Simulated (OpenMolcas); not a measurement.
# Os⁵⁺ among point charges: CASSCF and CASPT2 levels and susceptibility

How does a field of 5 point charges split the states of Os⁵⁺, and what χT follows?

The numbers are computed with OpenMolcas 26.06 (state-averaged CASSCF and CASPT2, spin-orbit coupling by RASSI with atomic mean-field integrals), except any that are marked as measured or tabulated.

### Step 1. The system

| Quantity | Value |
| --- | --- |
| Species | Os⁵⁺ (osmium, Z = 76, 71 electrons) |
| Basis | ANO-RCC-VDZP [7s6p4d2f1g], 68 functions |
| Scalar Hamiltonian | DKH2, point nucleus |
| Inactive shells | 1s 2s 2p 3s 3p 3d 4s 4p 4d 4f 5s 5p |
| Active space | 3 electrons in 5 orbitals (5d) |
| Some configurations of this space | 5d3 |
| Orbitals | optimised for each spin and parity, averaged over all roots |

Outer shells as boxes (Hund's rule):

5d3
```
5d [↑ ][↑ ][↑ ][  ][  ]
```

The ion sits among 5 point charges of -1 e arranged as a square pyramid (C4v), 2.17 Å from the ion, with the axial distance 2.192 Å.

Each step is its own input file, run in one work folder so that later steps find the files of earlier ones. Labels, J, g values, rates, χT and fits are worked out afterwards by a script from the matrices that RASSI stores.

### Step 2. Basis and integrals

Contents of a.inp:

```
&GATEWAY
Coord
1

Os 0.0 0.0 0.0
Basis=ANO-RCC-VDZP
Group=NoSym
NoMove
AngMom=0.0 0.0 0.0
AMFI
XField
5 Angstrom 0
2.170000 0.000000 0.000000 -1.000000
0.000000 2.170000 0.000000 -1.000000
-2.170000 0.000000 0.000000 -1.000000
0.000000 -2.170000 0.000000 -1.000000
0.000000 0.000000 2.191700 -1.000000
&SEWARD
```

Run with:

```
OMP_NUM_THREADS=1 MOLCAS_MEM=1689 MOLCAS_PROJECT=a pymolcas a.inp > a.log
```

What it wrote:

```text
Basis set label: OS.ANO-RCC...7S6P4D2F1G.

      Electronic valence basis set:
      ------------------
      Associated Effective Charge  76.000000 au
      Associated Actual Charge     76.000000 au
      Nuclear Model: Point charge

      Shell  nPrim  nBasis  Cartesian Spherical Contaminant
         s      24       7        X
         p      21       6        X
         d      15       4                 X
         f      11       2                 X
         g       4       1                 X
                  Relativistic Douglas-Kroll-Hess integrals:
                    - DKH order of Hamiltonian: 2
                    - DKH order of Properties : 0
                  Atomic mean-field integrals
```

### Step 3. Reference wave functions, quartets, 10 roots

Contents of a.inp:

```
&RASSCF
FileOrb=start.orb
Symmetry=1
Spin=4
nActEl=3 0 0
Inactive=34
Ras2=5
CIRoot=10 10 1
SDav=10
CIMx=300
Iter=120 100
PrWF=0.3
OrbListing=Nothing
MaxOrb=0
>>> COPY $Project.JobIph JOB001
```

Run with:

```
OMP_NUM_THREADS=1 MOLCAS_MEM=1689 MOLCAS_PROJECT=a pymolcas a.inp > a.log
```

start.orb holds the contracted functions of the basis, ordered by shell, or the orbitals of the step before.

What it wrote (excerpt; [...] marks lines left out):

```text
[...]
      Number of active orbitals                  5
[...]
      Spin quantum number                      1.5
[...]
      Active orbitals                            5
[...]
      Number of CSFs                            10
      Number of root(s) required                10
[...]
      Convergence after 10 iterations
[...]
      Natural orbitals and occupation numbers for root  1
      sym 1:   1.000000   1.000000   0.000000   0.000000   1.000000
      Natural orbitals and occupation numbers for root  2
      sym 1:   0.075746   0.924254   1.000000   0.924254   0.075746
      Natural orbitals and occupation numbers for root  3
      sym 1:   0.924254   0.924254   1.000000   0.075746   0.075746
::    RASSCF root number  1 Total energy: -17238.35784604
::    RASSCF root number  2 Total energy: -17238.35120526
::    RASSCF root number  3 Total energy: -17238.35120526
[...]
::    RASSCF root number  7 Total energy: -17238.33739651
::    RASSCF root number  8 Total energy: -17238.29142063
::    RASSCF root number  9 Total energy: -17238.27369100
::    RASSCF root number 10 Total energy: -17238.27369100
```

### Step 4. CASSCF: doublets, 40 roots

Contents of a.inp:

```
&RASSCF
FileOrb=start.orb
Symmetry=1
Spin=2
nActEl=3 0 0
Inactive=34
Ras2=5
CIRoot=40 40 1
SDav=40
CIMx=300
Iter=120 100
PrWF=0.3
OrbListing=Nothing
MaxOrb=0
>>> COPY $Project.JobIph JOB002
```

What it wrote (excerpt; [...] marks lines left out):

```text
[...]
      Number of active orbitals                  5
[...]
      Spin quantum number                      0.5
[...]
      Active orbitals                            5
[...]
      Number of CSFs                            40
      Number of root(s) required                40
[...]
      Convergence after  7 iterations
[...]
      Natural orbitals and occupation numbers for root  1
      sym 1:   0.926056   0.926056   0.108110   0.745208   0.294571
      Natural orbitals and occupation numbers for root  2
      sym 1:   0.138353   1.204218   0.305367   0.538399   0.813662
      Natural orbitals and occupation numbers for root  3
      sym 1:   0.538399   0.138353   0.813662   1.204218   0.305367
::    RASSCF root number  1 Total energy: -17238.28611556
::    RASSCF root number  2 Total energy: -17238.28511374
::    RASSCF root number  3 Total energy: -17238.28511374
[...]
::    RASSCF root number 27 Total energy: -17238.23379902
::    RASSCF root number 28 Total energy: -17238.23230936
::    RASSCF root number 29 Total energy: -17238.19732469
::    RASSCF root number 30 Total energy: -17238.19512712
```

### Step 5. RASSI: spin-orbit coupling between the states

Contents of a.inp:

```
&RASSI
NrOfJobIphs=2 10 40
1 2 3 4 5 6 7 8 9 10
1 2 3 4 5 6 7 8 9 10 11 12 13 14 15 16 17 18 19 20 21 22 23 24 25 26 27
28 29 30 31 32 33 34 35 36 37 38 39 40
IphNames
JOB001
JOB002
EJob
SpinOrbit
DIPRint=1.0
SOCoupling=1000.0
Subsets=2
Property=9
'ANGMOM' 1 'ANGMOM' 2 'ANGMOM' 3 'MLTPL  1' 1 'MLTPL  1' 2 'MLTPL  1' 3
'AMFI' 1 'AMFI' 2 'AMFI' 3
SOProperty=3
'ANGMOM' 1 'ANGMOM' 2 'ANGMOM' 3
```

Run with:

```
OMP_NUM_THREADS=1 MOLCAS_MEM=1689 MOLCAS_PROJECT=a pymolcas a.inp > a.log
```

What it wrote:

```text
SPIN-FREE ENERGIES:
  (Shifted by EMIN (a.u.) =     -17238.3578460390)

 SF State       Relative EMIN(au)   Rel lowest level(eV)    D:o, cm**(-1)      L_eff

     1             0.0000000000        0.0000000000              0.0000         3.0
     2             0.0066407826        0.1807049005           1457.4833         3.0
     3             0.0066407826        0.1807049005           1457.4833         3.0
     4             0.0145437669        0.3957560574           3191.9879         3.0
     5             0.0167952505        0.4570220481           3686.1314         2.8
     6             0.0204495328        0.5564601364           4488.1537         3.0
     7             0.0204495328        0.5564601364           4488.1537         3.0
     8             0.0664254106        1.8075275042          14578.6925         1.4
    11             0.0717304800        1.9518857981          15743.0207         4.0
    12             0.0727322985        1.9791466669          15962.8944         4.0
    13             0.0727322985        1.9791466669          15962.8944         4.0
    14             0.0739635948        2.0126519454          16233.1327         4.1
    15             0.0761525532        2.0722165396          16713.5535         4.2
    16             0.0787546312        2.1430226878          17284.6436         4.0
    17             0.0790971460        2.1523429895          17359.8170         4.1
    18             0.0790971460        2.1523429895          17359.8170         4.1
    19             0.0795436119        2.1644919462          17457.8049         4.1
    10             0.0841550406        2.2899753144          18469.8965         1.1
     9             0.0841550406        2.2899753144          18469.8965         1.1
    20             0.0864079704        2.3512806572          18964.3574         4.1
    21             0.0864079704        2.3512806572          18964.3574         4.1
    22             0.0869910869        2.3671480647          19092.3367         4.8
    23             0.0891570747        2.4260875964          19567.7161         4.4
    24             0.0944022396        2.5688158031          20718.8967         4.2
    25             0.0961880357        2.6174097925          21110.8337         3.2
    26             0.0961880357        2.6174097925          21110.8337         3.2
    27             0.1025788965        2.7913139734          22513.4655         1.5
    28             0.1044854035        2.8431926731          22931.8954         4.6
    29             0.1044854035        2.8431926731          22931.8954         4.6
    30             0.1048965111        2.8543794784          23022.1231         2.9
    31             0.1069564002        2.9104319172          23474.2165         4.0
    32             0.1090542069        2.9675161463          23934.6319         3.2
    33             0.1103979779        3.0040820170          24229.5555         4.0
    34             0.1103979779        3.0040820170          24229.5555         4.0
    35             0.1144497872        3.1143373666          25118.8249         4.8
    36             0.1240470227        3.3754914483          27225.1746         3.6
    37             0.1240470227        3.3754914483          27225.1746         3.6
    38             0.1255366833        3.4160271777          27552.1173         3.5
    39             0.1605213498        4.3680084512          35230.3641         3.0
    40             0.1627189142        4.4278072230          35712.6737         3.0
Eigenvalues of complex Hamiltonian:
   -----------------------------------
  (Shifted by EMIN (a.u.) =     -17238.3578460390)

 SO State       Relative EMIN(au)   Rel lowest level(eV)    D:o, cm**(-1)     J-value

     1            -0.0584838282        0.0000000000              0.0000         0.9
     2            -0.0584838282        0.0000000000              0.0000         0.9
     3            -0.0520766304        0.1743487335           1406.2174         1.5
     4            -0.0520766304        0.1743487335           1406.2174         1.5
     5            -0.0262419498        0.8773462059           7076.2744         1.5
     6            -0.0262419498        0.8773462059           7076.2744         1.5
     7            -0.0222879270        0.9849406473           7944.0821         2.4
     8            -0.0222879270        0.9849406473           7944.0821         2.4
     9            -0.0205258975        1.0328879131           8330.8028         1.9
    10            -0.0205258975        1.0328879131           8330.8028         1.9
    11            -0.0001512761        1.5873096045          12802.5154         3.0
    12            -0.0001512761        1.5873096045          12802.5154         3.0
    13             0.0007854515        1.6127992627          13008.1033         2.3
    14             0.0007854515        1.6127992627          13008.1033         2.3
    15             0.0040290409        1.7010618257          13719.9889         2.8
    16             0.0040290409        1.7010618257          13719.9889         2.8
    17             0.0046355485        1.7175657385          13853.1019         2.7
    18             0.0046355485        1.7175657385          13853.1019         2.7
    19             0.0170743618        2.0560430917          16583.1059         3.7
    20             0.0170743618        2.0560430917          16583.1059         3.7
    21             0.0174970369        2.0675446680          16675.8724         3.7
    22             0.0174970369        2.0675446680          16675.8724         3.7
    23             0.0202380217        2.1421306634          17277.4490         3.1
    24             0.0202380217        2.1421306634          17277.4490         3.1
    25             0.0210822781        2.1651040492          17462.7418         3.6
    26             0.0210822781        2.1651040492          17462.7418         3.6
    27             0.0239193295        2.2423041505          18085.4026         2.4
    28             0.0239193295        2.2423041505          18085.4026         2.4
    29             0.0287628109        2.3741019949          19148.4240         2.6
    30             0.0287628109        2.3741019949          19148.4240         2.6
    31             0.0313171215        2.4436083265          19709.0303         2.0
    32             0.0313171215        2.4436083265          19709.0303         2.0
    33             0.0388794936        2.6493909561          21368.7792         1.2
    34             0.0388794936        2.6493909561          21368.7792         1.2
    35             0.0596772953        3.2153279687          25933.3690         3.3
    36             0.0596772953        3.2153279687          25933.3690         3.3
    37             0.0608987972        3.2485667304          26201.4577         3.6
    38             0.0608987972        3.2485667304          26201.4577         3.6
    39             0.0625037308        3.2922391980          26553.6999         3.7
    40             0.0625037308        3.2922391980          26553.6999         3.7
    41             0.0633062829        3.3140777546          26729.8397         2.8
Weights of the five most important spin-orbit-free states for each spin-orbit state.

 SO State  Total energy (au)           Spin-free states, spin, and weights
 -------------------------------------------------------------------------------------------------------
    1        -0.058484       2 1.5  0.2114    3 1.5  0.2114    1 1.5  0.1798    4 1.5  0.0793    6 1.5  0.0599
    2        -0.058484       2 1.5  0.2114    3 1.5  0.2114    1 1.5  0.1798    4 1.5  0.0793    6 1.5  0.0599
    3        -0.052077       1 1.5  0.2338    4 1.5  0.1410    5 1.5  0.1402    7 1.5  0.1034    6 1.5  0.1034
    4        -0.052077       1 1.5  0.2338    4 1.5  0.1410    5 1.5  0.1402    7 1.5  0.1034    6 1.5  0.1034
    5        -0.026242       2 1.5  0.2577    3 1.5  0.2577    1 1.5  0.2026    6 1.5  0.0681    7 1.5  0.0681
    6        -0.026242       2 1.5  0.2577    3 1.5  0.2577    1 1.5  0.2026    6 1.5  0.0681    7 1.5  0.0681
    7        -0.022288       1 1.5  0.2494    5 1.5  0.1809    4 1.5  0.1188    6 1.5  0.1166    7 1.5  0.1166
    8        -0.022288       1 1.5  0.2494    5 1.5  0.1809    4 1.5  0.1188    7 1.5  0.1166    6 1.5  0.1166
    9        -0.020526       5 1.5  0.1840    4 1.5  0.1803    6 1.5  0.1555    7 1.5  0.1555    2 1.5  0.1277
   10        -0.020526       5 1.5  0.1840    4 1.5  0.1803    7 1.5  0.1555    6 1.5  0.1555    2 1.5  0.1277
   11        -0.000151       1 1.5  0.3509    5 1.5  0.2424    3 1.5  0.0621    2 1.5  0.0621    4 1.5  0.0513
   12        -0.000151       1 1.5  0.3509    5 1.5  0.2424    3 1.5  0.0621    2 1.5  0.0621    4 1.5  0.0513
```

These steps: 16 s of run time, 1 thread of Intel Xeon Platinum 8259CL at 2.50GHz (Skylake/Cascade Lake), shared host.

Spin-free states:

```
  state  degeneracy  E (cm-1)  free-ion L (%)
quartet           1         0         F (100)
quartet           2      1457          F (99)
quartet           1      3192         F (100)
quartet           1      3686          F (87)
quartet           2      4488          F (99)
quartet           1     14579          P (87)
doublet           1     15743          G (87)
doublet           2     15963          G (80)
doublet           1     16233          G (86)
doublet           1     16714          G (71)
doublet           1     17285          G (96)
doublet           2     17360          G (83)
doublet           1     17458          G (90)
quartet           2     18470          P (98)
doublet           2     18964          H (55)
doublet           1     19092          H (85)
doublet           1     19568          H (71)
doublet           1     20719          H (63)
doublet           2     21111          P (52)
doublet           1     22513          P (90)
doublet           2     22932          H (79)
doublet           1     23022          D (78)
doublet           1     23474          H (57)
doublet           1     23935          D (63)
```

With spin-orbit coupling:

| E (cm-1) | Degeneracy | 2S+1 | g |
| --- | --- | --- | --- |
| 0.0 | 2 | 4 | 0.49 0.49 1.28 |
| 1406 | 2 | 4 | 0.12 1.07 1.07 |
| 7076 | 2 | 4 | 2.45 2.45 2.98 |
| 7944 | 2 | 4 | 1.23 3.28 3.28 |
| 8331 | 2 | 4 | 0.72 1.72 1.72 |
| 12803 | 2 | 4 | 1.38 3.50 3.50 |
| 13008 | 2 | 4 | 1.80 1.80 4.89 |
| 13720 | 2 | 4 | 1.95 2.68 2.68 |
| 13853 | 2 | 4 | 2.94 2.94 3.16 |
| 16583 | 2 | 4 | 1.87 3.21 3.21 |
| 16676 | 2 | 4 | 1.91 4.17 4.17 |
| 17277 | 2 | 4 | 1.54 1.54 2.76 |
| 17463 | 2 | 4 | 2.39 2.39 4.30 |
| 18085 | 2 | 4 | 2.56 2.56 8.18 |
| 19148 | 2 | 4 | 1.09 1.09 3.93 |
| 19709 | 2 | 4 | 0.51 0.51 1.00 |
| 21369 | 2 | 4 | 0.46 0.46 2.71 |
| 25933 | 2 | 2 | 0.48 1.96 1.96 |
| 26201 | 2 | 2 | 2.38 2.38 2.64 |
| 26554 | 2 | 2 | 0.08 2.21 2.21 |
| 26730 | 2 | 2 | 1.09 1.09 3.67 |
| 26746 | 2 | 2 | 0.45 4.20 4.20 |
| 27179 | 2 | 2 | 1.55 3.45 3.45 |
| 28325 | 2 | 2 | 1.00 1.00 3.89 |

The table of states holds 24 of 37 computed; the rest, higher up, is left out. Principal g values are given for doublets only; a zero marks a field direction without first-order Zeeman splitting.

Powder χT (cm³ K/mol): 0.07 at 2 K, 0.07 at 5 K, 0.07 at 10 K, 0.07 at 20 K, 0.07 at 50 K, 0.08 at 100 K, 0.08 at 150 K, 0.08 at 200 K, 0.09 at 250 K, 0.09 at 300 K.

Orbitals of the lowest block (energies include the constant potential of the surroundings):

```
shell     space  energy (hartree)  mean occupation  ⟨r²⟩ (bohr²)
   1s  inactive        -2724.8409            2.000      0.000402
   2s  inactive         -481.1259            2.000       0.00656
   2p  inactive         -420.9521            6.000       0.00546
   3s  inactive         -115.1709            2.000        0.0428
   3p  inactive          -97.0728            6.000        0.0435
   3d  inactive          -75.9195           10.000        0.0364
   4s  inactive          -26.4106            2.000         0.211
   4p  inactive          -20.3354            6.000         0.239
   4d  inactive          -12.4589           10.000         0.277
   4f  inactive           -3.6941           14.000         0.368
   5s  inactive           -4.9970            2.000          1.15
   5p  inactive           -3.2760            6.000          1.47
   5d      RAS2                              3.000          2.51
```

### Step 6. CASPT2: IPEA 0.25, imaginary shift 0.1 (closed shells correlated: 4f 5s 5p)

Contents of a.inp:

```
>>> COPY JOB001 $Project.JobIph
&CASPT2
Multistate=10 1 2 3 4 5 6 7 8 9 10
NoMult
Frozen=23
IPEA=0.25
Imaginary=0.1
MaxIter=60
WThr=0.0 0.3 0.05
PrWF=0.5
NoMix
>>> COPY JOB002 $Project.JobIph
&CASPT2
Multistate=40 1 2 3 4 5 6 7 8 9 10 11 12 13 14 15 16 17 18 19 20 21 22
23 24 25 26 27 28 29 30 31 32 33 34 35 36 37 38 39 40
NoMult
Frozen=23
IPEA=0.25
Imaginary=0.1
MaxIter=60
WThr=0.0 0.3 0.05
PrWF=0.5
NoMix
```

What it wrote (excerpt; [...] marks lines left out):

```text
[...]
      Active orbitals                            5
[...]
      E2 (Variational):          -0.6466341473
      Total energy:          -17239.0044801862
[...]
::    CASPT2 Root  1     Total energy: -17239.00448019
::    CASPT2 Root  2     Total energy: -17238.99867185
[...]
::    CASPT2 Root 27     Total energy: -17238.88812607
::    CASPT2 Root 28     Total energy: -17238.88518335
::    CASPT2 Root 29     Total energy: -17238.85881617
::    CASPT2 Root 30     Total energy: -17238.85632147
```

This run: 23 s of run time, 1 thread of Intel Xeon Platinum 8259CL at 2.50GHz (Skylake/Cascade Lake), shared host.

SS-CASPT2: lowest energy less the reference's lowest, -0.6466 hartree; reference weights 0.934 to 0.943.

States without spin-orbit coupling:

```
  state  degeneracy  E (cm-1)  free-ion L (%)
quartet           1         0         F (100)
quartet           2      1275          F (99)
quartet           1      3031          F (87)
quartet           1      3226         F (100)
quartet           2      4141          F (99)
quartet           1     12809          P (87)
doublet           1     14347          G (87)
doublet           2     14650          G (80)
doublet           1     14972          G (86)
doublet           1     15521          G (71)
doublet           1     15869          G (96)
doublet           1     16035          G (90)
doublet           2     16073          G (83)
quartet           2     16655          P (98)
doublet           2     17368          H (55)
doublet           1     18017          H (85)
doublet           1     18168          H (71)
doublet           1     19113          H (63)
doublet           2     19165          P (52)
doublet           1     19699          P (90)
doublet           1     20674          D (78)
doublet           2     21705          H (79)
doublet           1     21757          H (57)
doublet           1     22326          D (63)
```

With spin-orbit coupling:

| E (cm-1) | Degeneracy | 2S+1 | g |
| --- | --- | --- | --- |
| 0 | 2 | 4 | 0.46 0.46 1.35 |
| 1400 | 2 | 4 | 0.03 1.07 1.07 |
| 7310 | 2 | 4 | 2.53 2.53 2.70 |
| 8100 | 2 | 4 | 1.11 3.25 3.25 |
| 8410 | 2 | 4 | 0.57 1.87 1.87 |
| 12790 | 2 | 4 | 1.83 3.09 3.09 |
| 13100 | 2 | 4 | 2.31 2.31 3.72 |
| 13710 | 2 | 4 | 2.00 2.00 2.92 |
| 13890 | 2 | 4 | 2.57 2.57 3.69 |
| 16140 | 2 | 4 | 2.05 2.05 2.61 |
| 16340 | 2 | 4 | 0.24 4.46 4.46 |
| 17010 | 2 | 4 | 2.05 2.05 5.23 |
| 17050 | 2 | 4 | 0.11 0.11 3.94 |
| 17860 | 2 | 4 | 2.53 2.53 7.83 |
| 18210 | 2 | 4 | 2.42 2.42 2.79 |
| 18580 | 2 | 4 | 0.74 0.74 1.44 |
| 19920 | 2 | 4 | 0.76 0.76 2.75 |
| 25270 | 2 | 2 | 0.08 1.83 1.83 |
| 25580 | 2 | 2 | 2.03 2.03 2.84 |
| 25870 | 2 | 2 | 0.04 2.19 2.19 |
| 26060 | 2 | 2 | 0.99 0.99 4.39 |
| 26180 | 2 | 2 | 1.14 3.38 3.38 |
| 26410 | 2 | 2 | 2.68 2.68 2.98 |
| 27670 | 2 | 2 | 0.53 0.53 4.17 |

Powder χT (cm³ K/mol): 0.07 at 2 K, 0.07 at 5 K, 0.07 at 10 K, 0.07 at 20 K, 0.07 at 50 K, 0.08 at 100 K, 0.08 at 150 K, 0.09 at 200 K, 0.09 at 250 K, 0.10 at 300 K.

### Step 7. The methods side by side

A. CASSCF
B. SS-CASPT2, IPEA 0.25, imaginary shift 0.1 (closed shells correlated: 4f 5s 5p)

```
method  ground state  first state of that spin (cm-1)  first gap with spin-orbit (cm-1)  χT at 300 K
     A       quartet                     quartet 1457                            1406.2         0.09
     B       quartet                     quartet 1275                            1404.5         0.10
```

(Continued in part 2 of 2.)
